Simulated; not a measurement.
**CH₆AlClO₂ (built from SMILES Cl.[CH3][Al]([OH])[OH]): search for a transition state**

Is there a first-order saddle for this four-centre ligand exchange, which should form Al1–Cl6, O2–H5 and break Al1–O2, H5–Cl6, and which two structures does it connect?

The runs use an electronic-structure code, Gaussian basis; PBE0-D4, def2-SVP first, then def2-TZVP.

## (1) Starting geometry

The guess: 11 atoms, charge 0, spin multiplicity 1.

Atoms are counted from 1 here; the program's logs count them from 0.

Bond lengths: Al1–O2 1.767 Å, Al1–C3 1.986 Å, Al1–O4 1.645 Å, Al1–H5 1.891 Å, Al1–Cl6 2.311 Å, O2–H7 0.953 Å, C3–H8 1.091 Å, C3–H9 1.090 Å, C3–H10 1.091 Å, O4–H11 0.944 Å, H5–Cl6 1.476 Å. Angles: O2–Al1–C3 113.6°, O2–Al1–O4 114.4°, O2–Al1–H5 40.7°, O2–Al1–Cl6 80.2°, C3–Al1–O4 123.3°, C3–Al1–H5 118.7°, C3–Al1–Cl6 109.2°, O4–Al1–H5 117.1°, O4–Al1–Cl6 107.0°, H5–Al1–Cl6 39.6°, Al1–O2–H7 160.2°, Al1–C3–H8 114.5°, Al1–C3–H9 111.2°, Al1–C3–H10 111.3°, H8–C3–H9 106.7°, H8–C3–H10 106.7°, H9–C3–H10 105.9°, Al1–O4–H11 175.1° and more.

As a file:

```
Al   -0.2221    0.3218   -0.0838
O     1.2513    0.7462   -0.9625
C    -0.2933   -1.5826    0.4761
O    -1.5510    1.1828   -0.5314
H     1.3813    1.2881    0.1855
Cl    0.8657    1.5516    1.5429
H     1.8967    0.7917   -1.6625
H     0.6412   -1.9681    0.8868
H    -1.0597   -1.7428    1.2350
H    -0.5588   -2.2318   -0.3598
H    -2.3514    1.6431   -0.7263
```

Distances that are to change: Al1–Cl6 2.31 Å, O2–H5 1.28 Å, Al1–O2 1.77 Å, H5–Cl6 1.48 Å.

## (2) Relaxing the guess with the reacting distances held

The input, hold/in.yaml:

```yaml
crystal:
  periodic: [false, false, false]
  atoms:
    - {symbol: Al, position_ang: [-0.222100, 0.321800, -0.083800]}
    - {symbol: O, position_ang: [1.251300, 0.746200, -0.962500]}
    - {symbol: C, position_ang: [-0.293300, -1.582600, 0.476100]}
    - {symbol: O, position_ang: [-1.551000, 1.182800, -0.531400]}
    - {symbol: H, position_ang: [1.381300, 1.288100, 0.185500]}
    - {symbol: Cl, position_ang: [0.865700, 1.551600, 1.542900]}
    - {symbol: H, position_ang: [1.896700, 0.791700, -1.662500]}
    - {symbol: H, position_ang: [0.641200, -1.968100, 0.886800]}
    - {symbol: H, position_ang: [-1.059700, -1.742800, 1.235000]}
    - {symbol: H, position_ang: [-0.558800, -2.231800, -0.359800]}
    - {symbol: H, position_ang: [-2.351400, 1.643100, -0.726300]}
basis:
  gaussian: {orbitals: def2-SVP}
hamiltonian: {xc: pbe0, dispersion: d4}
relax: {f_tol: 0.04, max_steps: 150, escape_saddle: false, constraints: [{distance: [0, 5]}, {distance: [1, 4]}, {distance: [0, 1]}, {distance: [4, 5]}]}
```

Run with:

```console
$ dft run in.yaml --threads 8 --pin off --events-out ev --progress --plain --max-ram 19148MiB
```

Output:

```text
Functional definition: PBE0
  name "PBE0"
  cite "Adamo & Barone, J. Chem. Phys. 110, 6158 (1999) doi:10.1063/1.478522"
  cite "Perdew, Burke & Ernzerhof, Phys. Rev. Lett. 77, 3865 (1996) doi:10.1103/PhysRevLett.77.3865"
  parent pbe
  parameter a = 0.25
  parameter kappa = 0.804
  parameter beta = 0.06672455060314922
  exchange = (1 - a)*pbe_x(kappa = kappa, mu = beta*pi^2/3) + a*exact_x
  correlation = pbe_c(beta = beta)
1108 factors; integrals over basis functions are off by at most 3.3e-4 eV
mean field evaluation 1: about -24317.2079 eV, gradient 7.9e1 eV
mean field evaluation 2: about -24305.1371 eV, gradient 1.1e2 eV
mean field evaluation 4: about -24328.9708 eV, gradient 4.0e0 eV
mean field evaluation 8: about -24329.0254 eV, gradient 7.8e-2 eV
mean field -24329.02538403 eV, -894.0751920574 hartree, gradient 1.5e-5 eV, S^2 0.000000; 0 other end points of the search recorded, 0 dependent functions left out
the calculation of the forces begins
reference -24329.02541337 eV, -894.0751931355 hartree; 29, 29 occupied and 79, 79 virtual orbitals, 1108 factors
relax step   1: F+E_penalty+E_count = -24329.21642765 eV  Δ(F+E_penalty+E_count) = +0.000e0 eV  max|allowed force component| = 1.414e0 eV/Å  Δτ_max = 0.0000 Å  (25 SCF iters, accepted)
  distance Al 0 - Cl 5 held at 2.311249 Å   reaction = -6.4855e-1 eV/Å
  distance O 1 - H 4 held at 1.276111 Å   reaction = +6.8838e-1 eV/Å
  distance Al 0 - O 1 held at 1.767240 Å   reaction = -8.0407e-1 eV/Å
  distance H 4 - Cl 5 held at 1.475741 Å   reaction = -7.2872e-1 eV/Å
these checks for a lower state are left out or cut short: starts, cluster_reference, orbital_swaps, neighbouring_geometries, increment
1108 factors; integrals over basis functions are off by at most 3.3e-4 eV
mean field evaluation 16: about -24329.0960 eV, gradient 4.0e0 eV
mean field -24329.14905423 eV, -894.0797368533 hartree, gradient 8.8e-6 eV, S^2 0.000000; 0 other end points of the search recorded, 0 dependent functions left out
the calculation of the forces begins
reference -24329.14908350 eV, -894.0797379292 hartree; 29, 29 occupied and 79, 79 virtual orbitals, 1108 factors
relax step   2: F+E_penalty+E_count = -24329.34056452 eV  Δ(F+E_penalty+E_count) = -1.241e-1 eV  max|allowed force component| = 5.790e-1 eV/Å  Δτ_max = 0.0938 Å  (29 SCF iters, accepted)
  distance Al 0 - Cl 5 held at 2.311249 Å   reaction = -5.8156e-1 eV/Å
  distance O 1 - H 4 held at 1.276111 Å   reaction = +6.9867e-1 eV/Å
  distance Al 0 - O 1 held at 1.767240 Å   reaction = -1.0511e0 eV/Å
  distance H 4 - Cl 5 held at 1.475741 Å   reaction = -8.8643e-1 eV/Å
these checks for a lower state are left out or cut short: starts, cluster_reference, orbital_swaps, neighbouring_geometries, increment
1108 factors; integrals over basis functions are off by at most 3.4e-4 eV
mean field -24329.17477871 eV, -894.0806822105 hartree, gradient 9.3e-6 eV, S^2 0.000000; 0 other end points of the search recorded, 0 dependent functions left out
the calculation of the forces begins
reference -24329.17480796 eV, -894.0806832856 hartree; 29, 29 occupied and 79, 79 virtual orbitals, 1108 factors
relax step   3: F+E_penalty+E_count = -24329.36618947 eV  Δ(F+E_penalty+E_count) = -2.562e-2 eV  max|allowed force component| = 2.310e-1 eV/Å  Δτ_max = 0.0538 Å  (29 SCF iters, accepted)
  distance Al 0 - Cl 5 held at 2.311249 Å   reaction = -6.0579e-1 eV/Å
  distance O 1 - H 4 held at 1.276111 Å   reaction = +6.8546e-1 eV/Å
  distance Al 0 - O 1 held at 1.767240 Å   reaction = -1.1885e0 eV/Å
  distance H 4 - Cl 5 held at 1.475741 Å   reaction = -9.4515e-1 eV/Å
these checks for a lower state are left out or cut short: starts, cluster_reference, orbital_swaps, neighbouring_geometries, increment
1108 factors; integrals over basis functions are off by at most 3.4e-4 eV
mean field evaluation 32: about -24329.1964 eV, gradient 1.9e-1 eV
mean field -24329.19659728 eV, -894.0814840284 hartree, gradient 8.8e-6 eV, S^2 0.000000; 0 other end points of the search recorded, 0 dependent functions left out
the calculation of the forces begins
reference -24329.19662646 eV, -894.0814851006 hartree; 29, 29 occupied and 79, 79 virtual orbitals, 1108 factors
relax step   4: F+E_penalty+E_count = -24329.38729088 eV  Δ(F+E_penalty+E_count) = -2.110e-2 eV  max|allowed force component| = 6.664e-1 eV/Å  Δτ_max = 0.1502 Å  (28 SCF iters, accepted)
  distance Al 0 - Cl 5 held at 2.311249 Å   reaction = -5.4013e-1 eV/Å
  distance O 1 - H 4 held at 1.276111 Å   reaction = +1.9048e-1 eV/Å
  distance Al 0 - O 1 held at 1.767240 Å   reaction = -1.4149e0 eV/Å
  distance H 4 - Cl 5 held at 1.475741 Å   reaction = -1.0280e0 eV/Å
these checks for a lower state are left out or cut short: starts, cluster_reference, orbital_swaps, neighbouring_geometries, increment
1108 factors; integrals over basis functions are off by at most 3.4e-4 eV
mean field -24329.20673060 eV, -894.0818564210 hartree, gradient 9.4e-6 eV, S^2 0.000000; 0 other end points of the search recorded, 0 dependent functions left out
the calculation of the forces begins
reference -24329.20675976 eV, -894.0818574924 hartree; 29, 29 occupied and 79, 79 virtual orbitals, 1108 factors
relax step   5: F+E_penalty+E_count = -24329.39772238 eV  Δ(F+E_penalty+E_count) = -1.043e-2 eV  max|allowed force component| = 3.505e-1 eV/Å  Δτ_max = 0.0247 Å  (29 SCF iters, accepted)
  distance Al 0 - Cl 5 held at 2.311249 Å   reaction = -5.5507e-1 eV/Å
  distance O 1 - H 4 held at 1.276111 Å   reaction = +3.1967e-1 eV/Å
  distance Al 0 - O 1 held at 1.767240 Å   reaction = -1.2787e0 eV/Å
  distance H 4 - Cl 5 held at 1.475741 Å   reaction = -9.9215e-1 eV/Å
these checks for a lower state are left out or cut short: starts, cluster_reference, orbital_swaps, neighbouring_geometries, increment
1108 factors; integrals over basis functions are off by at most 3.3e-4 eV
mean field -24329.25974784 eV, -894.0838047687 hartree, gradient 1.4e-5 eV, S^2 0.000000; 0 other end points of the search recorded, 0 dependent functions left out
the calculation of the forces begins
reference -24329.25977688 eV, -894.0838058359 hartree; 29, 29 occupied and 79, 79 virtual orbitals, 1108 factors
relax step   6: F+E_penalty+E_count = -24329.45093621 eV  Δ(F+E_penalty+E_count) = -5.321e-2 eV  max|allowed force component| = 4.322e-1 eV/Å  Δτ_max = 0.2000 Å  (29 SCF iters, accepted)
  distance Al 0 - Cl 5 held at 2.311249 Å   reaction = -5.5297e-1 eV/Å
  distance O 1 - H 4 held at 1.276111 Å   reaction = +2.5903e-1 eV/Å
  distance Al 0 - O 1 held at 1.767240 Å   reaction = -1.4142e0 eV/Å
  distance H 4 - Cl 5 held at 1.475741 Å   reaction = -1.0700e0 eV/Å
these checks for a lower state are left out or cut short: starts, cluster_reference, orbital_swaps, neighbouring_geometries, increment
1108 factors; integrals over basis functions are off by at most 3.2e-4 eV
mean field -24329.23009049 eV, -894.0827148810 hartree, gradient 1.4e-5 eV, S^2 0.000000; 0 other end points of the search recorded, 0 dependent functions left out
the calculation of the forces begins
reference -24329.23011938 eV, -894.0827159428 hartree; 29, 29 occupied and 79, 79 virtual orbitals, 1108 factors
relax step   7: F+E_penalty+E_count = -24329.42141128 eV  Δ(F+E_penalty+E_count) = +2.952e-2 eV  max|allowed force component| = 2.223e0 eV/Å  Δτ_max = 0.1952 Å  (28 SCF iters, rejected (line search))
  distance Al 0 - Cl 5 held at 2.311249 Å   reaction = -4.3812e-1 eV/Å
  distance O 1 - H 4 held at 1.276111 Å   reaction = -1.8275e-1 eV/Å
  distance Al 0 - O 1 held at 1.767240 Å   reaction = -2.2249e0 eV/Å
  distance H 4 - Cl 5 held at 1.475741 Å   reaction = -1.4079e0 eV/Å
these checks for a lower state are left out or cut short: starts, cluster_reference, orbital_swaps, neighbouring_geometries, increment
1108 factors; integrals over basis functions are off by at most 3.3e-4 eV
mean field evaluation 64: about -24329.3044 eV, gradient 6.7e-6 eV
mean field -24329.30438490 eV, -894.0854451503 hartree, gradient 6.7e-6 eV, S^2 0.000000; 0 other end points of the search recorded, 0 dependent functions left out
the calculation of the forces begins
reference -24329.30441387 eV, -894.0854462151 hartree; 29, 29 occupied and 79, 79 virtual orbitals, 1108 factors
relax step   8: F+E_penalty+E_count = -24329.49562500 eV  Δ(F+E_penalty+E_count) = -4.469e-2 eV  max|allowed force component| = 3.506e-1 eV/Å  Δτ_max = 0.0976 Å  (29 SCF iters, accepted)
  distance Al 0 - Cl 5 held at 2.311249 Å   reaction = -5.5746e-1 eV/Å
  distance O 1 - H 4 held at 1.276111 Å   reaction = +3.1493e-1 eV/Å
  distance Al 0 - O 1 held at 1.767240 Å   reaction = -1.4657e0 eV/Å
  distance H 4 - Cl 5 held at 1.475741 Å   reaction = -1.1258e0 eV/Å
these checks for a lower state are left out or cut short: starts, cluster_reference, orbital_swaps, neighbouring_geometries, increment
1108 factors; integrals over basis functions are off by at most 3.2e-4 eV
mean field -24329.34714301 eV, -894.0870164817 hartree, gradient 1.6e-5 eV, S^2 0.000000; 0 other end points of the search recorded, 0 dependent functions left out
the calculation of the forces begins
reference -24329.34717195 eV, -894.0870175452 hartree; 29, 29 occupied and 79, 79 virtual orbitals, 1108 factors
relax step   9: F+E_penalty+E_count = -24329.53855281 eV  Δ(F+E_penalty+E_count) = -4.293e-2 eV  max|allowed force component| = 3.567e-1 eV/Å  Δτ_max = 0.0997 Å  (28 SCF iters, accepted)
  distance Al 0 - Cl 5 held at 2.311249 Å   reaction = -5.3193e-1 eV/Å
  distance O 1 - H 4 held at 1.276111 Å   reaction = +3.3502e-1 eV/Å
  distance Al 0 - O 1 held at 1.767240 Å   reaction = -1.4925e0 eV/Å
  distance H 4 - Cl 5 held at 1.475741 Å   reaction = -1.1863e0 eV/Å
these checks for a lower state are left out or cut short: starts, cluster_reference, orbital_swaps, neighbouring_geometries, increment
1108 factors; integrals over basis functions are off by at most 3.1e-4 eV
mean field -24329.37012978 eV, -894.0878612299 hartree, gradient 1.7e-5 eV, S^2 0.000000; 0 other end points of the search recorded, 0 dependent functions left out
the calculation of the forces begins
reference -24329.37015880 eV, -894.0878622963 hartree; 29, 29 occupied and 79, 79 virtual orbitals, 1108 factors
relax step  10: F+E_penalty+E_count = -24329.56155175 eV  Δ(F+E_penalty+E_count) = -2.300e-2 eV  max|allowed force component| = 2.150e-1 eV/Å  Δτ_max = 0.1497 Å  (28 SCF iters, accepted)
  distance Al 0 - Cl 5 held at 2.311249 Å   reaction = -5.4490e-1 eV/Å
  distance O 1 - H 4 held at 1.276111 Å   reaction = +3.4717e-1 eV/Å
  distance Al 0 - O 1 held at 1.767240 Å   reaction = -1.4775e0 eV/Å
  distance H 4 - Cl 5 held at 1.475741 Å   reaction = -1.1442e0 eV/Å
these checks for a lower state are left out or cut short: starts, cluster_reference, orbital_swaps, neighbouring_geometries, increment
1108 factors; integrals over basis functions are off by at most 3.1e-4 eV
mean field -24329.37708397 eV, -894.0881167917 hartree, gradient 2.0e-5 eV, S^2 0.000000; 0 other end points of the search recorded, 0 dependent functions left out
the calculation of the forces begins
reference -24329.37711293 eV, -894.0881178560 hartree; 29, 29 occupied and 79, 79 virtual orbitals, 1108 factors
relax step  11: F+E_penalty+E_count = -24329.56873758 eV  Δ(F+E_penalty+E_count) = -7.186e-3 eV  max|allowed force component| = 4.904e-2 eV/Å  Δτ_max = 0.1582 Å  (28 SCF iters, accepted)
  distance Al 0 - Cl 5 held at 2.311249 Å   reaction = -5.9486e-1 eV/Å
  distance O 1 - H 4 held at 1.276111 Å   reaction = +4.6542e-1 eV/Å
  distance Al 0 - O 1 held at 1.767240 Å   reaction = -1.4325e0 eV/Å
  distance H 4 - Cl 5 held at 1.475741 Å   reaction = -1.1459e0 eV/Å
these checks for a lower state are left out or cut short: starts, cluster_reference, orbital_swaps, neighbouring_geometries, increment
1108 factors; integrals over basis functions are off by at most 3.0e-4 eV
mean field -24329.37784201 eV, -894.0881446493 hartree, gradient 6.9e-6 eV, S^2 0.000000; 0 other end points of the search recorded, 0 dependent functions left out
the calculation of the forces begins
reference -24329.37787095 eV, -894.0881457127 hartree; 29, 29 occupied and 79, 79 virtual orbitals, 1108 factors
relax step  12: F+E_penalty+E_count = -24329.56970701 eV  Δ(F+E_penalty+E_count) = -9.694e-4 eV  max|allowed force component| = 1.402e-1 eV/Å  Δτ_max = 0.1155 Å  (28 SCF iters, accepted)
  distance Al 0 - Cl 5 held at 2.311249 Å   reaction = -5.2884e-1 eV/Å
  distance O 1 - H 4 held at 1.276111 Å   reaction = +4.0826e-1 eV/Å
  distance Al 0 - O 1 held at 1.767240 Å   reaction = -1.3815e0 eV/Å
  distance H 4 - Cl 5 held at 1.475741 Å   reaction = -1.1435e0 eV/Å
these checks for a lower state are left out or cut short: starts, cluster_reference, orbital_swaps, neighbouring_geometries, increment
1108 factors; integrals over basis functions are off by at most 3.1e-4 eV
mean field evaluation 96: about -24329.3783 eV, gradient 6.2e-4 eV
mean field -24329.37827476 eV, -894.0881605527 hartree, gradient 1.2e-5 eV, S^2 0.000000; 0 other end points of the search recorded, 0 dependent functions left out
the calculation of the forces begins
reference -24329.37830371 eV, -894.0881616164 hartree; 29, 29 occupied and 79, 79 virtual orbitals, 1108 factors
relax step  13: F+E_penalty+E_count = -24329.56996978 eV  Δ(F+E_penalty+E_count) = -2.628e-4 eV  max|allowed force component| = 1.367e-1 eV/Å  Δτ_max = 0.0115 Å  (24 SCF iters, accepted)
  distance Al 0 - Cl 5 held at 2.311249 Å   reaction = -5.3864e-1 eV/Å
  distance O 1 - H 4 held at 1.276111 Å   reaction = +4.1917e-1 eV/Å
  distance Al 0 - O 1 held at 1.767240 Å   reaction = -1.3959e0 eV/Å
  distance H 4 - Cl 5 held at 1.475741 Å   reaction = -1.1449e0 eV/Å
these checks for a lower state are left out or cut short: starts, cluster_reference, orbital_swaps, neighbouring_geometries, increment
1108 factors; integrals over basis functions are off by at most 3.1e-4 eV
mean field -24329.37787346 eV, -894.0881458052 hartree, gradient 6.0e-6 eV, S^2 0.000000; 0 other end points of the search recorded, 0 dependent functions left out
the calculation of the forces begins
reference -24329.37790241 eV, -894.0881468690 hartree; 29, 29 occupied and 79, 79 virtual orbitals, 1108 factors
relax step  14: F+E_penalty+E_count = -24329.56931050 eV  Δ(F+E_penalty+E_count) = +6.593e-4 eV  max|allowed force component| = 4.965e-1 eV/Å  Δτ_max = 0.0581 Å  (30 SCF iters, rejected (line search))
  distance Al 0 - Cl 5 held at 2.311249 Å   reaction = -5.5321e-1 eV/Å
  distance O 1 - H 4 held at 1.276111 Å   reaction = +3.7374e-1 eV/Å
  distance Al 0 - O 1 held at 1.767240 Å   reaction = -1.4927e0 eV/Å
  distance H 4 - Cl 5 held at 1.475741 Å   reaction = -1.1738e0 eV/Å
these checks for a lower state are left out or cut short: starts, cluster_reference, orbital_swaps, neighbouring_geometries, increment
1108 factors; integrals over basis functions are off by at most 3.1e-4 eV
mean field -24329.38055394 eV, -894.0882443108 hartree, gradient 8.0e-6 eV, S^2 0.000000; 0 other end points of the search recorded, 0 dependent functions left out
the calculation of the forces begins
reference -24329.38058290 eV, -894.0882453750 hartree; 29, 29 occupied and 79, 79 virtual orbitals, 1108 factors
relax step  15: F+E_penalty+E_count = -24329.57208372 eV  Δ(F+E_penalty+E_count) = -2.114e-3 eV  max|allowed force component| = 8.809e-2 eV/Å  Δτ_max = 0.0283 Å  (29 SCF iters, accepted)
  distance Al 0 - Cl 5 held at 2.311249 Å   reaction = -5.5954e-1 eV/Å
  distance O 1 - H 4 held at 1.276111 Å   reaction = +4.3090e-1 eV/Å
  distance Al 0 - O 1 held at 1.767240 Å   reaction = -1.4057e0 eV/Å
  distance H 4 - Cl 5 held at 1.475741 Å   reaction = -1.1383e0 eV/Å
these checks for a lower state are left out or cut short: starts, cluster_reference, orbital_swaps, neighbouring_geometries, increment
1108 factors; integrals over basis functions are off by at most 3.1e-4 eV
mean field -24329.38123507 eV, -894.0882693420 hartree, gradient 6.1e-6 eV, S^2 0.000000; 0 other end points of the search recorded, 0 dependent functions left out
the calculation of the forces begins
reference -24329.38126405 eV, -894.0882704069 hartree; 29, 29 occupied and 79, 79 virtual orbitals, 1108 factors
relax step  16: F+E_penalty+E_count = -24329.57272251 eV  Δ(F+E_penalty+E_count) = -6.388e-4 eV  max|allowed force component| = 1.734e-2 eV/Å  Δτ_max = 0.0408 Å  (29 SCF iters, accepted)
  distance Al 0 - Cl 5 held at 2.311249 Å   reaction = -5.5091e-1 eV/Å
  distance O 1 - H 4 held at 1.276111 Å   reaction = +4.1525e-1 eV/Å
  distance Al 0 - O 1 held at 1.767240 Å   reaction = -1.4218e0 eV/Å
  distance H 4 - Cl 5 held at 1.475741 Å   reaction = -1.1452e0 eV/Å
1108 factors; integrals over basis functions are off by at most 3.1e-4 eV
mean field evaluation 128: about -24329.3811 eV, gradient 2.6e-1 eV
mean field -24329.38123507 eV, -894.0882693420 hartree, gradient 6.1e-6 eV, S^2 0.000000; 1 other end points of the search recorded, 0 dependent functions left out
the calculation of the forces begins
reference -24329.38126405 eV, -894.0882704069 hartree; 29, 29 occupied and 79, 79 virtual orbitals, 1108 factors
Total energy: -24329.57275149 eV, -894.0953074405 hartree
Atom 0 at    -0.116277     0.260930    -0.089322 Å, force    -1.488349    -0.610401     0.247188 eV/Å
Atom 1 at     1.404126     0.680117    -0.886688 Å, force     1.279276     0.541992    -0.283408 eV/Å
Atom 2 at    -0.379934    -1.565466     0.509443 Å, force    -0.012322    -0.007376    -0.009807 eV/Å
Atom 3 at    -1.303521     1.245255    -0.839805 Å, force    -0.004238    -0.017336    -0.003273 eV/Å
Atom 4 at     1.579563     1.296985     0.216560 Å, force     0.418903    -0.340369    -1.391824 eV/Å
Atom 5 at     0.971111     1.475385     1.549140 Å, force    -0.206626     0.424527     1.427307 eV/Å
Atom 6 at     1.403408     1.244424    -1.669133 Å, force    -0.002087    -0.002626     0.005757 eV/Å
Atom 7 at     0.545254    -1.992259     0.928767 Å, force    -0.000870     0.002202    -0.001058 eV/Å
Atom 8 at    -1.154219    -1.630604     1.291786 Å, force     0.004817     0.001348    -0.000068 eV/Å
Atom 9 at    -0.701640    -2.217483    -0.320190 Å, force     0.007419     0.002575     0.009312 eV/Å
Atom 10 at    -2.247971     1.202715    -0.690558 Å, force     0.004077     0.005463    -0.000125 eV/Å
Dipole moment:    -0.029670     0.034088    -0.238728 e Å
```

Wall time 16 s (8 threads of Arm Neoverse V2, shared host); peak memory 0.26 GiB.

Step by step: (the energy doesn't fall at every step)

| step | energy from step 1 (eV) | largest force component (eV/Å) |
| --- | --- | --- |
| 1 | 0.0000 | 1.4136 |
| 2 | -0.1241 | 0.5790 |
| 3 | -0.1498 | 0.2310 |
| 4 | -0.1709 | 0.6664 |
| 5 | -0.1813 | 0.3505 |
| 6 | -0.2345 | 0.4322 |
| 7 | -0.2050 | 2.2234 |
| 8 | -0.2792 | 0.3506 |
| 9 | -0.3221 | 0.3567 |
| 10 | -0.3451 | 0.2150 |
| 11 | -0.3523 | 0.0490 |
| 12 | -0.3533 | 0.1402 |
| 13 | -0.3535 | 0.1367 |
| 14 | -0.3529 | 0.4965 |
| 15 | -0.3557 | 0.0881 |
| 16 | -0.3563 | 0.0173 |

Close pairs (by a distance rule), those that changed most:

| bond | before (Å) | after (Å) | change (Å) |
| --- | --- | --- | --- |
| Al1–H5 | 1.891 | 2.011 | +0.119 |
| Al1–O4 | 1.645 | 1.715 | +0.070 |
| Al1–C3 | 1.986 | 1.940 | -0.046 |
| O4–H11 | 0.944 | 0.957 | +0.013 |
| C3–H9 | 1.090 | 1.103 | +0.012 |
| C3–H10 | 1.091 | 1.103 | +0.012 |
| O2–H7 | 0.953 | 0.965 | +0.011 |
| C3–H8 | 1.091 | 1.102 | +0.011 |

[end of part 1 of 2]
